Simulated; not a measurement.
**Molecular dynamics of CaPH5O6**

Input file:

```yaml
accuracy: low
crystal:
  lattice:
    - [3.224257, -7.714107, 0.0]
    - [3.224257, 7.714107, 0.0]
    - [-2.85105, 0.0, 5.183334]
  atoms:
    - { symbol: Ca, position: [0.9227, 0.5773, 0.75] }
    - { symbol: Ca, position: [0.5773, 0.9227, 0.25] }
    - { symbol: H, position: [0.704, 0.3644, 0.1313] }
    - { symbol: H, position: [0.3644, 0.704, 0.6313] }
    - { symbol: H, position: [0.0019, 0.9807, 0.1064] }
    - { symbol: H, position: [0.9807, 0.0019, 0.6064] }
    - { symbol: H, position: [0.0736, 0.8974, 0.2791] }
    - { symbol: H, position: [0.8974, 0.0736, 0.7791] }
    - { symbol: H, position: [0.5052, 0.527, 0.504] }
    - { symbol: H, position: [0.527, 0.5052, 0.004] }
    - { symbol: H, position: [0.421, 0.2868, 0.353] }
    - { symbol: H, position: [0.2868, 0.421, 0.853] }
    - { symbol: P, position: [0.4056, 0.051, 0.7371] }
    - { symbol: P, position: [0.051, 0.4056, 0.2371] }
    - { symbol: O, position: [0.5963, 0.3323, 0.9739] }
    - { symbol: O, position: [0.3323, 0.5963, 0.4739] }
    - { symbol: O, position: [0.5395, 0.1029, 0.5654] }
    - { symbol: O, position: [0.1029, 0.5395, 0.0654] }
    - { symbol: O, position: [0.1478, 0.9344, 0.6047] }
    - { symbol: O, position: [0.9344, 0.1478, 0.1047] }
    - { symbol: O, position: [0.382, 0.888, 0.8553] }
    - { symbol: O, position: [0.888, 0.382, 0.3553] }
    - { symbol: O, position: [0.0597, 0.9113, 0.1184] }
    - { symbol: O, position: [0.9113, 0.0597, 0.6184] }
    - { symbol: O, position: [0.56647, 0.45927, 0.48767] }
    - { symbol: O, position: [0.45927, 0.56647, 0.98767] }
basis:
  ecutwfc: 420.0
kpoints:
  mp_grid: { grid: [2, 2, 2] }
hamiltonian:
  xc: pbe
scf:
  occupations: { method: fermi_dirac, width: 0.05 }
  lower_state_search: "off"
md:
  timestep: 0.5
  n_steps: 30
  ensemble: npt_langevin
  temperature: 900.0
  initial_velocities: maxwell_boltzmann
  seed: 57579
  friction: 0.01
  pressure: 20.0
  fix_cell: [shape]
```

Command:

```bash
$ dft run input.yaml --threads 1 --pin off --max-ram 3072MiB --backend cpu --events-out ev --progress --plain --runs-dir out
```

It starts from an unrelaxed structure (largest force component 0.83 eV/Å).

Output, in part (one step line in 2):

```
md step     0: t =     0.00 fs  T =   865.4 K  F+E_penalty+E_count = -12128.96893450 eV  E_kin = 2.908350 eV  conserved = -12094.30467666 eV  P_inst = 0.2905 GPa  V = 257.8425 Å³  selection 1  (9 SCF iters)
md step     2: t =     1.00 fs  T =   802.7 K  F+E_penalty+E_count = -12128.77303707 eV  E_kin = 2.697648 eV  conserved = -12094.30034399 eV  P_inst = 0.2213 GPa  V = 257.7719 Å³  selection 1  (8 SCF iters)
md step     4: t =     2.00 fs  T =   671.8 K  F+E_penalty+E_count = -12128.38799663 eV  E_kin = 2.257917 eV  conserved = -12094.29312926 eV  P_inst = 0.0829 GPa  V = 257.6009 Å³  selection 1  (8 SCF iters)
md step     6: t =     3.00 fs  T =   648.1 K  F+E_penalty+E_count = -12128.20037267 eV  E_kin = 2.177998 eV  conserved = -12094.29473301 eV  P_inst = -0.1262 GPa  V = 257.3007 Å³  selection 1  (6 SCF iters)
md step     8: t =     4.00 fs  T =   657.8 K  F+E_penalty+E_count = -12128.23372813 eV  E_kin = 2.210560 eV  conserved = -12094.29892307 eV  P_inst = -0.3916 GPa  V = 256.8373 Å³  selection 1  (6 SCF iters)
md step    10: t =     5.00 fs  T =   673.1 K  F+E_penalty+E_count = -12128.21637545 eV  E_kin = 2.261974 eV  conserved = -12094.30082872 eV  P_inst = -0.1533 GPa  V = 256.2510 Å³  selection 1  (8 SCF iters)
md step    12: t =     6.00 fs  T =   573.5 K  F+E_penalty+E_count = -12128.02313300 eV  E_kin = 1.927423 eV  conserved = -12094.29866428 eV  P_inst = 0.5160 GPa  V = 255.5387 Å³  selection 1  (6 SCF iters)
md step    14: t =     7.00 fs  T =   502.4 K  F+E_penalty+E_count = -12127.77243857 eV  E_kin = 1.688279 eV  conserved = -12094.29379848 eV  P_inst = 1.5996 GPa  V = 254.7240 Å³  selection 1  (6 SCF iters)
md step    16: t =     8.00 fs  T =   497.9 K  F+E_penalty+E_count = -12127.71643056 eV  E_kin = 1.673257 eV  conserved = -12094.29321476 eV  P_inst = 2.5637 GPa  V = 253.8109 Å³  selection 1  (6 SCF iters)
md step    18: t =     9.00 fs  T =   553.7 K  F+E_penalty+E_count = -12127.89690034 eV  E_kin = 1.860945 eV  conserved = -12094.29952538 eV  P_inst = 3.2650 GPa  V = 252.7943 Å³  selection 1  (6 SCF iters)
md step    20: t =    10.00 fs  T =   602.4 K  F+E_penalty+E_count = -12127.98325490 eV  E_kin = 2.024558 eV  conserved = -12094.30424869 eV  P_inst = 3.9635 GPa  V = 251.6657 Å³  selection 1  (8 SCF iters)
md step    22: t =    11.00 fs  T =   561.2 K  F+E_penalty+E_count = -12127.75183445 eV  E_kin = 1.886226 eV  conserved = -12094.29952578 eV  P_inst = 4.5222 GPa  V = 250.4009 Å³  selection 1  (6 SCF iters)
md step    24: t =    12.00 fs  T =   493.7 K  F+E_penalty+E_count = -12127.51216467 eV  E_kin = 1.659247 eV  conserved = -12094.29450734 eV  P_inst = 4.5350 GPa  V = 249.0605 Å³  selection 1  (6 SCF iters)
md step    26: t =    13.00 fs  T =   535.4 K  F+E_penalty+E_count = -12127.50483734 eV  E_kin = 1.799298 eV  conserved = -12094.29948325 eV  P_inst = 4.0677 GPa  V = 247.6786 Å³  selection 1  (6 SCF iters)
md step    28: t =    14.00 fs  T =   564.5 K  F+E_penalty+E_count = -12127.48483162 eV  E_kin = 1.897053 eV  conserved = -12094.29950816 eV  P_inst = 3.7062 GPa  V = 246.2067 Å³  selection 1  (6 SCF iters)
md step    30: t =    15.00 fs  T =   544.2 K  F+E_penalty+E_count = -12127.36975575 eV  E_kin = 1.829060 eV  conserved = -12094.29862726 eV  P_inst = 3.8432 GPa  V = 244.6404 Å³  selection 1  (8 SCF iters)
```

The run went to its last step. The conserved energy stayed within 0.48 meV per atom of its start (net change 0.23 meV per atom), so the integration is sound. The mean temperature of the second half is 40 % below the set value. A run of 0.015 ps of so small a system gives no equilibrium averages. Limits of this set-up: coarse k mesh, low accuracy level. The cell's volume went from 258 to 245 Å³.

Mean squared displacements from the first frame to the last, about the centre of mass, the cell's change included: Ca 0.01 Å², H 0.09 Å², P 0.01 Å², O 0.03 Å².

Last frame:

```xyz
26
Lattice="3.1683 -7.5801 0.0000 3.1683 7.5801 0.0000 -2.8015 0.0000 5.0933" Properties=species:S:1:pos:R:3
Ca 2.738 -2.591 3.859
Ca 3.993 2.631 1.246
H 3.456 -2.364 0.466
H 1.775 2.503 3.074
H 2.670 7.529 0.426
H 1.345 -7.478 3.402
H 2.195 6.126 1.386
H 0.948 -6.122 4.178
H 2.097 0.086 2.355
H 3.001 -0.184 -0.004
H 1.093 -1.039 1.891
H -0.067 0.981 4.255
P -0.548 -2.750 3.795
P 0.807 2.705 1.163
O 0.179 -1.821 4.817
O 1.671 1.926 2.287
O 0.458 -3.310 2.834
O 1.859 3.430 0.366
O 1.687 5.856 3.157
O 3.117 -5.971 0.479
O 1.746 3.705 4.333
O 3.043 -3.914 1.942
O 2.606 6.503 0.539
O 1.367 -6.398 3.266
O 1.792 -0.819 2.538
O 0.496 0.745 5.058
```

Run time: 9.9 min on 1 thread of AMD EPYC (Zen 3), with other jobs on the host, peak memory 0.72 GiB.
